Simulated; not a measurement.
# C: response to strain

C is deformed so: equal xy, yz and zx engineering shear strains of -2 %. What stress and forces result, by LAPW, PAW and all-electron datasets made for the crystal?

Computed with an electronic-structure code (DFT LDA, scalar-relativistic, unless a step's input says otherwise).

### Step 1. The structure to begin with

The structure is cubic, space group Fd-3m (No. 227). Conventional cell: a = 3.567 Å, b = 3.567 Å, c = 3.567 Å, α = 90.00°, β = 90.00°, γ = 90.00°. Around C (site symmetry -43m) lie 4 C at 1.54 Å.

As a file:

```xyz
2
Lattice="0.0000 1.7834 1.7834 1.7834 0.0000 1.7834 1.7834 1.7834 0.0000" Properties=species:S:1:pos:R:3 pbc="T T T"
C     1.7834    1.7834    1.7834
C     2.6751    2.6751    2.6751
```

Atoms are numbered in the order of the input: C1, C2.

### Step 2. After the deformation

Space group Fd-3m before, R-3m after.

### Step 3. LAPW, all electrons

input.yaml reads:

```yaml
crystal:
  lattice:
    - [-0.035668, 1.765566, 1.765566]
    - [1.765566, -0.035668, 1.765566]
    - [1.765566, 1.765566, -0.035668]
  atoms:
    - { symbol: C, position: [0.5, 0.5, 0.5] }
    - { symbol: C, position: [0.75, 0.75, 0.75] }
kpoints:
  mp_grid: { grid: [20, 20, 20] }
  band_path:
    path:
      - [0.0, 0.0, 0.0]
      - [0.5, 0.5, 0.5]
      - [0.2551801333, 0.5, 0.7448198667]
      - [-0.2551801333, 0.2551801333, 0.5]
      - [0.0, 0.0, 0.5]
      - [0.0, 0.0, 0.0]
      - [-0.3775900666, 0.0, 0.3775900666]
      - [0.0, 0.3775900666, 0.6224099334]
      - [0.0, 0.5, 0.5]
    npoints: 5
scf:
  occupations: { method: fermi_dirac, width: 0.08 }
hamiltonian:
  xc: lda
  pseudopotentials: { kind: all_electron, lapw: { basis_error: 0.0005 } }
output:
  forces: true
  stress: true
  eigenvalues: true
```

Run with:

```console
dft run input.yaml --threads 1 --pin off --max-ram 3072MiB --backend cpu --events-out ev --progress --plain --runs-dir out
```

Output (excerpt; [...] marks lines left out):

```text
LAPW: plane waves up to 11.593 Å⁻¹, error target 5.0e-4 eV per atom; small_component_spin mean_spin; C in spheres of 0.757 Å, 6 of its electrons in bands, Dirac shells []
[...]
Pseudopotentials: kind: all_electron
Pseudopotential: C, LAPW, valence charge 6, Koelling and Harmon's equation, gaussian nucleus
Functional definition: SPW92
[...]
Crystal: 2 atoms, lattice volume = 11.341 Å³
Basis set: ecut = 512.0737813092686 eV, 307 PW (Γ), exchange–correlation at level 2
Bands: 10, of which v1, the nominal top of the filled ones, is band 6 counted from 1 (5 counted from 0)
Symmetry: 12 space group operations
Space group: R-3m (ITA 166), of the structure as read, at distance tolerance 2.2e-5 Å
k-points: 781 of 8000
[...]
SCF iter   1: F=—  HF=-2058.645705 eV  |F-HF|=—  |Δ(HF+E_count)|=         —  Δρ=1.39e-1  dr2=1.58e0  ethr=1.32e-2  ⟨swp⟩=2.0  Hψ=57748  notcnv=0
[...]
SCF iter   5: F=-2057.875540 eV  HF=-2057.875540 eV  |F-HF|=5.07e-9  |Δ(HF+E_count)|=   1.61e-7  Δρ=1.96e-5  dr2=1.74e-8  ethr=2.72e-8  ⟨swp⟩=2.7  Hψ=17758  notcnv=0
[...]
NSCF: frozen V_eff on 41 k-points
SCF converged after 5 iterations
Free energy (F): -2057.875540 eV
[...]
E sigma→0 (E₀):  -2057.875540 eV
Fermi energy:    15.386382 eV
[...]
--- Forces (eV/Å), atoms counted from 1 ---
  atom   1  C     -0.08278131    -0.08278131    -0.08278131
  atom   2  C      0.08278131     0.08278131     0.08278131
[...]
--- Stress (GPa, compression-positive) ---
      -12.356427      11.447312      11.447312
       11.447312     -12.356427      11.447312
       11.447312      11.447312     -12.356427
  P = ⅓ Tr σ = -12.3564 GPa (-123.564 kbar)
--- Band table (eV; the first three rows and the last of 781) ---
  k-point 0: bands = ["-249.5229", "-249.5102", "-7.9436", "13.3587", "13.3846", "13.3846", "18.6206", "18.6206", "19.4757", "27.0167"]
[...]
```

Wall time 40 s (1 thread of Arm Neoverse V2, shared host); peak memory 0.79 GiB.

Result: pressure -12.36 GPa; gap 4.07 eV; largest force 0.143 eV/Å.

### Step 4. PAW with frozen cores

input.yaml reads:

```yaml
crystal:
  lattice:
    - [-0.035668, 1.765566, 1.765566]
    - [1.765566, -0.035668, 1.765566]
    - [1.765566, 1.765566, -0.035668]
  atoms:
    - { symbol: C, position: [0.5, 0.5, 0.5] }
    - { symbol: C, position: [0.75, 0.75, 0.75] }
kpoints:
  mp_grid: { grid: [20, 20, 20] }
scf:
  occupations: { method: fermi_dirac, width: 0.08 }
hamiltonian:
  xc: lda
  pseudopotentials: { kind: paw }
output:
  forces: true
  stress: true
  eigenvalues: true
  efg: { contact_densities: true }
```

Run with:

```console
dft run input.yaml --threads 1 --pin off --max-ram 3072MiB --backend cpu --events-out ev --progress --plain --runs-dir out
```

Output:

```text
Engine: dft
Pseudopotentials: kind: paw
Pseudopotential: C, paw, valence charge 4, recommended cutoff 420 eV (normal)
[... 1 set-up line as earlier in the session ...]
  exchange = slater_x
  correlation = pw_c
Crystal: 2 atoms, lattice volume = 11.341 Å³
Basis set: ecut = 420 eV, 229 PW (Γ)
Bands: 8, of which v1, the nominal top of the filled ones, is band 4 counted from 1 (3 counted from 0)
[... 2 set-up lines as earlier in the session ...]
k-points: 781 of 8000
Non-local potential: C, projectors of the file, l = 0: 2, l = 1: 2, l = 2: 1
PAW form: soft (Blöchl's): semilocal exchange-correlation on the pseudo side does not see the compensation charge
PAW frozen core: C, regenerated for the run's functional, and the local potential with it (the file was generated under x = pbe(κ = 0.804, μ = 0.2195149727645171), c = pbe(β = 0.06672455060314922))
PAW one-centre angular grid: C, 110 points (default); XC on 64 Gauss nodes
Initial density: superposition of atomic densities (neutral atoms: chi_scale 0, normalization atom), corrected by the library's trained network
Initial wavefunctions: pseudopotential atomic-orbital guess
Functional: x = slater, c = lda
SCF iter   1: F=—  HF=-485.948038 eV  |F-HF|=—  |Δ(HF+E_count)|=         —  Δρ=7.20e-3  dr2=2.06e-3  ethr=1.77e-3  ⟨swp⟩=4.7  Hψ=40168  notcnv=0
preconditioner: auto → none  [insulator: Δε(μ)=4.067 eV  Ē_g=19.482 eV  σ=0.080 eV  W_gap=1.00  n_scr=0 (ndim 8)  ℏωp=31.2 eV  f_vac=0.000  D(μ)=0.00/eV (n_scr^D=0)  ε∞_Penn≈3.6]
SCF iter   2: F=—  HF=-485.947551 eV  |F-HF|=—  |Δ(HF+E_count)|=   4.88e-4  Δρ=3.40e-3  dr2=4.57e-4  ethr=2.58e-5  ⟨swp⟩=1.0  Hψ=12499  notcnv=0
SCF iter   3: F=—  HF=-485.947427 eV  |F-HF|=—  |Δ(HF+E_count)|=   1.24e-4  Δρ=1.02e-4  dr2=1.05e-6  ethr=5.71e-6  ⟨swp⟩=1.0  Hψ=6248  notcnv=0
SCF iter   4: F=—  HF=-485.947427 eV  |F-HF|=—  |Δ(HF+E_count)|=   3.02e-8  Δρ=3.17e-5  dr2=7.08e-8  ethr=1.31e-8  ⟨swp⟩=2.4  Hψ=9363  notcnv=0
iter 5 did not close the SCF: its close was put off for the readings that it lacked (scf_convergence_deferred on its scf_iter line)
SCF iter   5: F=-485.947427 eV  HF=-485.947427 eV  |F-HF|=1.32e-9  |Δ(HF+E_count)|=   1.63e-8  Δρ=4.70e-6  dr2=2.07e-9  ethr=8.85e-10  ⟨swp⟩=2.1  Hψ=9224  notcnv=0
SCF iter   6: F=-485.947427 eV  HF=-485.947427 eV  |F-HF|=3.41e-12  |Δ(HF+E_count)|=  9.62e-10  Δρ=6.73e-7  dr2=1.34e-11  ethr=2.58e-11  ⟨swp⟩=1.2  Hψ=18958  notcnv=0
SCF 1 converged in 6 iterations: F = -485.947427 eV  dr2 = 1.34e-11
SCF converged after 6 iterations
Free energy (F): -485.947427 eV
Harris-Foulkes:  -485.947427 eV  (|F-HF|=3.41e-12)
Internal energy: -485.947427 eV  (E = F + TS)
E sigma→0 (E₀):  -485.947427 eV
Fermi energy:    15.072201 eV
--- Per-component energies (eV) ---
  E_band       = 33.246105
  E_kinetic    = 184.491940
  E_local      = -124.475799  (includes V_loc(G=0)·N_el)
  E_nonlocal   = 55.398546
  E_hartree    = 26.609837
  E_xc         = -96.676567
  E_vxc        = -120.337811  (∫ρ·V_xc dr)
  E_paw        = -183.509268  (= ΣΔE_a)
  E_vpaw       = -15.050452  (= ΣTr[D̂ρ^β])
  E_aug_tail   = 0.000020  (compensation charges beyond the density's cutoff)
  E_ewald      = -347.911801
  E_core_change = 0.125665  (= ΣΔE_core)
  E_smearing   = -0.000000  (= −TS)
  E_closure    = -0.000000  (closes the sum)
  Σ components = -485.947427   (vs F -485.947427, Δ=0.00e0)
--- Forces (eV/Å), atoms counted from 1 ---
  atom   1  C     -0.08209553    -0.08209553    -0.08209553
  atom   2  C      0.08209553     0.08209553     0.08209553
  max |Σ_I F_I| component: 4.16e-17 eV/Å
--- Stress (GPa, compression-positive) ---
      -12.472656      11.430531      11.430531
       11.430531     -12.472656      11.430531
       11.430531      11.430531     -12.472656
  P = ⅓ Tr σ = -12.4727 GPa (-124.727 kbar)
--- PAW observables at the nuclei: V_zz in 10²¹ V/m², potentials from the cell's mean, atoms counted from 1 ---
  atom   1  C  V_zz =    -0.416345   η = 0.0000   by run symmetry: allowed
            electrostatic potential = -419.222550 V   contact ρ = 849.730523 e/Å³
  atom   2  C  V_zz =    -0.416345   η = 0.0000   by run symmetry: allowed
            electrostatic potential = -419.222550 V   contact ρ = 849.730523 e/Å³
--- Band table (eV; the first three rows and the last of 781) ---
  k-point 0: bands = ["-8.2680", "13.0455", "13.0692", "13.0692", "18.3011", "18.3011", "19.1562", "26.6621"]
  k-point 1: bands = ["-8.1998", "12.5582", "12.9344", "12.9507", "18.4597", "18.6200", "19.3295", "26.7055"]
  k-point 2: bands = ["-7.9955", "11.3372", "12.6309", "12.6405", "18.8761", "19.2688", "19.8138", "26.8351"]
  k-point 780: bands = ["-1.9853", "-0.3345", "9.9970", "9.9970", "21.2766", "21.2766", "21.3801", "28.3615"]
```

Wall time 4.2 s (1 thread of Arm Neoverse V2, shared host); peak memory 0.35 GiB.

Read from it: pressure -12.47 GPa; gap on the k mesh 4.07 eV; largest force 0.142 eV/Å; Vzz C1 -0.42 (η = 0.00) (10²¹ V/m²).

### Step 5. All-electron PAW on datasets made for the crystal

Changes to input.yaml since step 4:

```diff
@@ -14,3 +14,3 @@
   xc: lda
-  pseudopotentials: { kind: paw }
+  pseudopotentials: { kind: all_electron, datasets: crystal }
 output:
```

Run with:

```console
dft run input.yaml --threads 1 --pin off --max-ram 3072MiB --backend cpu --events-out ev --progress --plain --runs-dir out
```

Output (excerpt; [...] marks lines left out):

```text
[...]
[... 1 set-up line as earlier in the session ...]
Pseudopotential: C, paw, valence charge 4, recommended cutoff 560 eV (normal), Koelling and Harmon's equation, gaussian nucleus
[... 1 set-up line as earlier in the session ...]
[...]
Crystal: 2 atoms, lattice volume = 11.341 Å³
Basis set: ecut = 560 eV, 331 PW (Γ)
Bands: 8, of which v1, the nominal top of the filled ones, is band 4 counted from 1 (3 counted from 0)
[... 2 set-up lines as earlier in the session ...]
k-points: 781 of 8000
[...]
SCF iter   1: F=—  HF=-2058.420853 eV  |F-HF|=—  |Δ(HF+E_count)|=         —  Δρ=1.50e-1  dr2=1.74e0  ethr=2.13e-2  ⟨swp⟩=2.0  Hψ=37758  notcnv=0
[...]
SCF iter   6: F=-2057.875995 eV  HF=-2057.875995 eV  |F-HF|=8.68e-9  |Δ(HF+E_count)|=   3.53e-6  Δρ=2.35e-5  dr2=5.22e-9  ethr=2.56e-9  ⟨swp⟩=3.0  Hψ=12246  notcnv=0
[...]
SCF converged after 6 iterations
[...]
  The terms above E_closure are by the made datasets' own strengths, without shells solved beside the bands.
--- Forces (eV/Å), atoms counted from 1 ---
  atom   1  C     -0.08270205    -0.08270205    -0.08270205
  atom   2  C      0.08270205     0.08270205     0.08270205
[...]
--- Stress (GPa, compression-positive) ---
      -12.356505      11.446217      11.446217
       11.446217     -12.356505      11.446217
       11.446217      11.446217     -12.356505
  P = ⅓ Tr σ = -12.3565 GPa (-123.565 kbar)
--- PAW observables at the nuclei: V_zz in 10²¹ V/m², potentials from the cell's mean, atoms counted from 1 ---
  atom   1  C  V_zz =    -0.416107   η = 0.0000   by run symmetry: allowed
            electrostatic potential = -417.164794 V   contact ρ = 849.884750 e/Å³
  atom   2  C  V_zz =    -0.416107   η = 0.0000   by run symmetry: allowed
            electrostatic potential = -417.164794 V   contact ρ = 849.884750 e/Å³
--- Band table (eV; the first three rows and the last of 781) ---
  k-point 0: bands = ["-7.9436", "13.3584", "13.3844", "13.3844", "18.6205", "18.6205"]
[...]
```

Run time: 23 s. Hardware: 1 thread of Arm Neoverse V2, shared host; peak memory 0.68 GiB.

In short: pressure -12.36 GPa; gap on the k mesh 4.07 eV; largest force 0.143 eV/Å; Vzz C1 -0.42 (η = 0.00) (10²¹ V/m²).

### Step 6. Side by side

Stress (GPa, compression positive):

```
          method      xx      yy      zz     yz     xz     xy
            LAPW  -12.36  -12.36  -12.36  11.45  11.45  11.45
             PAW  -12.47  -12.47  -12.47  11.43  11.43  11.43
crystal datasets  -12.36  -12.36  -12.36  11.45  11.45  11.45
```

Forces (eV/Å):

```
atom  LAPW x  LAPW y  LAPW z   PAW x   PAW y   PAW z  crystal datasets x  crystal datasets y  crystal datasets z
  C1  -0.083  -0.083  -0.083  -0.082  -0.082  -0.082              -0.083              -0.083              -0.083
  C2   0.083   0.083   0.083   0.082   0.082   0.082               0.083               0.083               0.083
```

```
          method  pressure (GPa)  gap on the k mesh (eV)  largest force (eV/Å)  Vzz C1 (10²¹ V/m²)  SCF cycles, all passes
            LAPW          -12.36                    4.07                 0.143                   –                       5
             PAW          -12.47                    4.07                 0.142               -0.42                       6
crystal datasets          -12.36                    4.07                 0.143               -0.42                       6
```

### Step 7. What came out

```
                                 quantity                                                 value
                                 pressure  LAPW -12.36, PAW -12.47, crystal datasets -12.36 GPa
largest shear or deviatoric stress (LAPW)                                             11.45 GPa
```

**Reading.** The largest part of the stress beyond the pressure is 11.45 GPa in size; the atoms are carried along and not relaxed. No run of the undeformed cell stands beside it, so the pressure holds what the given cell had before the change. PAW: stress within 0.12 GPa of LAPW, forces within 1 meV/Å. Crystal datasets: stress within 0.01 GPa of LAPW, forces within 1 meV/Å.
